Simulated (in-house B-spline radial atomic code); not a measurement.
# Tm³³⁺: ionisation energy by several methods

Aim: the ionisation energy of Tm³³⁺ by several methods, each as the difference of two self-consistent energies (Tm³³⁺ and the next ion, [Ar] 3d10 4s2 4p5).

Program: in-house B-spline radial atomic code version 1. Level of theory: non-relativistic, several functionals, spin-polarised, exact exchange averaged over the configuration; spherical all-electron atom at the radial basis limit. These are calculated values, not measurements, unless marked.

### 1 Starting point

| Quantity | Value |
| --- | --- |
| element | thulium (Z = 69) |
| charge | +33 |
| electrons | 36 |
| configuration | [Ar] 3d10 4s2 4p6 |
| nucleus | point |

The outer shells:

[Ar] 3d10 4s2 4p6
```
[Ar] core
3d [↑↓][↑↓][↑↓][↑↓][↑↓]
4s [↑↓]
4p [↑↓][↑↓][↑↓]
```

Where spins are not typed, each open shell is filled with up spins first.

### 2 LC-ωPBE, a range-separated hybrid

Settings, as recorded:

```ini
Z = 69
electrons = 36.0
configuration = [Ar] 3d10 4s2 4p6
hamiltonian = nr
method = lc_wpbe
spin_polarised = True
exact_exchange = averaged over the configuration
```

Command:

```sh
> python run_scf.py task.json out
```

task.json lists these runs, among others, and the program works through them in turn.

Main fields of the result record, rounded:

```text
status: converged
scf [iteration, energy, orbital gradient]:
  - [1, -12226.9735247, 6.77]
  - [2, -12341.3014874, 1.65]
  - [3, -12347.1213498, 0.626]
  - [4, -12348.0209461, 0.241]
  - [5, -12348.1691458, 0.0574]
  - [6, -12348.1780806, 0.000497]
  - [7, -12348.1780814, 1.16e-05]
  - [8, -12348.1780814, 3.1e-08]
energy [hartree]: {"total": -12348.1780814, "kinetic": 12346.1378327, "nuclear": -27476.7572553, "coulomb": 3003.67445044, "exact_exchange": -8.0893831117, "xc": -213.143726087}
orbitals [hartree, bohr; up spins, the down spins are equal]:
  - ["name", "occ", "eps", "<r>", "<r^2>", "<1/r>", "r_max", "density_at_nucleus", "spin_orbit_zeta"]
  - ["1s up", 1.0, -2072.7709, 0.021969, 0.00064505, 68.457, 0.01457, 102990.0, "-"]
  - ["2s up", 1.0, -375.97547, 0.093063, 0.010152, 16.003, 0.079552, 11231.0, "-"]
  - ["2p up", 3.0, -361.35407, 0.078826, 0.0075284, 16.025, 0.061862, "-", 20.258]
  - ["3s up", 1.0, -119.86188, 0.23526, 0.062961, 6.1821, 0.2186, 2493.9, "-"]
  - ["3p up", 3.0, -113.32353, 0.22491, 0.058356, 6.1263, 0.20633, "-", 4.3459]
  - ["3d up", 5.0, -101.31944, 0.19772, 0.045559, 6.0317, 0.16336, "-", 0.67544]
  - ["4s up", 1.0, -54.781407, 0.47484, 0.25277, 3.0044, 0.46595, 776.56, "-"]
  - ["4p up", 3.0, -51.983694, 0.47328, 0.25272, 2.9496, 0.463, "-", 1.3282]
sum_r [bohr^k]: {"-1": 398.2139, "1": 8.289504, "2": 3.020264}
density_at_nucleus [bohr^-3]: 234974.2
spin_density_at_nucleus [bohr^-3]: 0.0
mass_velocity [hartree]: -1907.205
darwin [hartree]: 1356.188
radius_at_0.001 [bohr]: 1.176
radius_enclosing_fraction [bohr]: {"0.5": 0.187, "0.9": 0.4995, "0.99": 0.7467}
slater [hartree]:
  F0(4s up,4s up): 1.8857
  F0(4s up,4s down): 1.8857
  F0(4s up,4p up): 1.8886
  G1(4s up,4p up): 1.2779
  F0(4s up,4p down): 1.8886
  F0(4s down,4s down): 1.8857
  F0(4s down,4p up): 1.8886
  F0(4s down,4p down): 1.8886
  G1(4s down,4p down): 1.2779
  F0(4p up,4p up): 1.8927
  F2(4p up,4p up): 0.99254
  F0(4p up,4p down): 1.8927
  F2(4p up,4p down): 0.99254
  F0(4p down,4p down): 1.8927
  F2(4p down,4p down): 0.99254
ionisation_energy [hartree]: 52.6174684
```

Wall time 0.47 s (1 thread, shared host).

The run also solves the next ion with the same method; the record keeps the difference, ionisation_energy. radius_at_0.001 is where the density falls to 0.001 electrons per bohr³.

Radial density 4πr²n(r) and radial functions P(r) = rR(r):

| r (bohr) | 4πr²n | 4s down | 4p down |
| --- | --- | --- | --- |
| 0.00152 | 5.531 | 0.1350 | 0.0044 |
| 0.00220 | 10.55 | 0.1861 | 0.0090 |
| 0.00318 | 19.26 | 0.2504 | 0.0182 |
| 0.00459 | 33.04 | 0.3252 | 0.0361 |
| 0.00663 | 52.14 | 0.4003 | 0.0700 |
| 0.00958 | 72.98 | 0.4514 | 0.1318 |
| 0.0139 | 87.01 | 0.4330 | 0.2379 |
| 0.0200 | 86.38 | 0.2868 | 0.3945 |
| 0.0289 | 80.45 | -0.0329 | 0.5892 |
| 0.0418 | 93.90 | -0.4673 | 0.7324 |
| 0.0604 | 118.4 | -0.7443 | 0.6319 |
| 0.0873 | 106.9 | -0.4466 | 0.0908 |
| 0.126 | 91.08 | 0.4760 | -0.7346 |
| 0.182 | 105.8 | 1.0891 | -1.0356 |
| 0.264 | 61.13 | 0.1704 | -0.0045 |
| 0.381 | 28.84 | -1.4497 | 1.4713 |
| 0.551 | 19.71 | -1.5705 | 1.5460 |
| 0.796 | 2.405 | -0.5361 | 0.5521 |
| 1.15 | 0.02529 | -0.0511 | 0.0578 |
| 1.66 | 9.819e-06 | -0.0009 | 0.0012 |

On the record's full grid the radial density has clear maxima near r = 0.017, 0.060, 0.18 bohr.

### 3 CAM-B3LYP, a range-separated hybrid

Changes to the settings of step 2:

```diff
@@ -4,3 +4,3 @@
 hamiltonian = nr
-method = lc_wpbe
+method = camb3lyp
 spin_polarised = True
```

Main fields:

```text
status: converged
iterations: 8
energy [hartree]: {"total": -12349.4826903, "kinetic": 12347.5475885, "nuclear": -27478.3904131, "coulomb": 3003.91222621, "exact_exchange": -44.9329832775, "xc": -177.619108633}
orbitals [hartree, bohr; up spins, the down spins are equal]:
  - ["name", "occ", "eps", "<r>"]
  - ["1s up", 1.0, -2076.3739, 0.021969]
  - ["2s up", 1.0, -377.36459, 0.09305]
  - ["2p up", 3.0, -362.61364, 0.078824]
  - ["3s up", 1.0, -120.42073, 0.23513]
  - ["3p up", 3.0, -113.80728, 0.22478]
  - ["3d up", 5.0, -101.66016, 0.1977]
  - ["4s up", 1.0, -54.899951, 0.47486]
  - ["4p up", 3.0, -52.020768, 0.47347]
sum_r [bohr^k]: {"-1": 398.2375, "1": 8.289445, "2": 3.020692}
ionisation_energy [hartree]: 52.6259382
```

Run time: 0.55 s. Hardware: 1 thread, shared host.

### 4 ωB97X, a range-separated hybrid

Changes to the settings of step 3:

```diff
@@ -4,3 +4,3 @@
 hamiltonian = nr
-method = camb3lyp
+method = wb97x
 spin_polarised = True
```

Main fields:

```text
status: converged
iterations: 8
energy [hartree]: {"total": -12349.5848517, "kinetic": 12347.7172272, "nuclear": -27478.8603767, "coulomb": 3004.23438029, "exact_exchange": -39.8670843948, "xc": -182.808998173}
orbitals [hartree, bohr; up spins, the down spins are equal]:
  - ["name", "occ", "eps", "<r>"]
  - ["1s up", 1.0, -2075.7194, 0.021969]
  - ["2s up", 1.0, -377.16258, 0.093052]
  - ["2p up", 3.0, -362.40677, 0.07883]
  - ["3s up", 1.0, -120.3606, 0.2351]
  - ["3p up", 3.0, -113.75473, 0.22476]
  - ["3d up", 5.0, -101.63702, 0.19767]
  - ["4s up", 1.0, -54.934216, 0.4745]
  - ["4p up", 3.0, -52.061726, 0.47304]
sum_r [bohr^k]: {"-1": 398.2444, "1": 8.285776, "2": 3.015725}
ionisation_energy [hartree]: 52.6359635
```

Run time: 0.67 s. Hardware: 1 thread, shared host.

### 5 All methods side by side

| method | rung | total energy (hartree) | ΔSCF (eV) | −ε highest (eV) | ΔSCF less tabulated (eV) |
| --- | --- | --- | --- | --- | --- |
| LC-ωPBE | range-separated hybrid | -12348.1781 | 1431.79 | 1414.55 (4p up) | -10.21 |
| CAM-B3LYP | range-separated hybrid | -12349.4827 | 1432.02 | 1415.56 (4p up) | -9.98 |
| ωB97X | range-separated hybrid | -12349.5849 | 1432.30 | 1416.67 (4p up) | -9.70 |

What this shows: The tabulated ionisation energy is 1442 ± 5 eV (tabulated theoretical; NIST Atomic Spectra Database). ωB97X comes nearest (-9.70 eV) and LC-ωPBE is farthest (-10.21 eV, 0.71 %). All methods miss on the same side by much the same amount, which points to something that they share. These runs lack relativity altogether, which can outweigh the gaps between the methods, so the nearest may be so by luck. These runs leave out relativity, which matters at this nuclear charge. Open shells are averaged (over orientations, and over spins where the run is restricted), while tables refer to the lowest levels.

Cost against accuracy (CPU time on one thread of a shared host; * marks runs that also wrote radial tables):

| method | CPU time | miss (eV) |
| --- | --- | --- |
| LC-ωPBE* | 0.47 s | -10.21 |
| CAM-B3LYP | 0.55 s | -9.98 |
| ωB97X | 0.67 s | -9.70 |
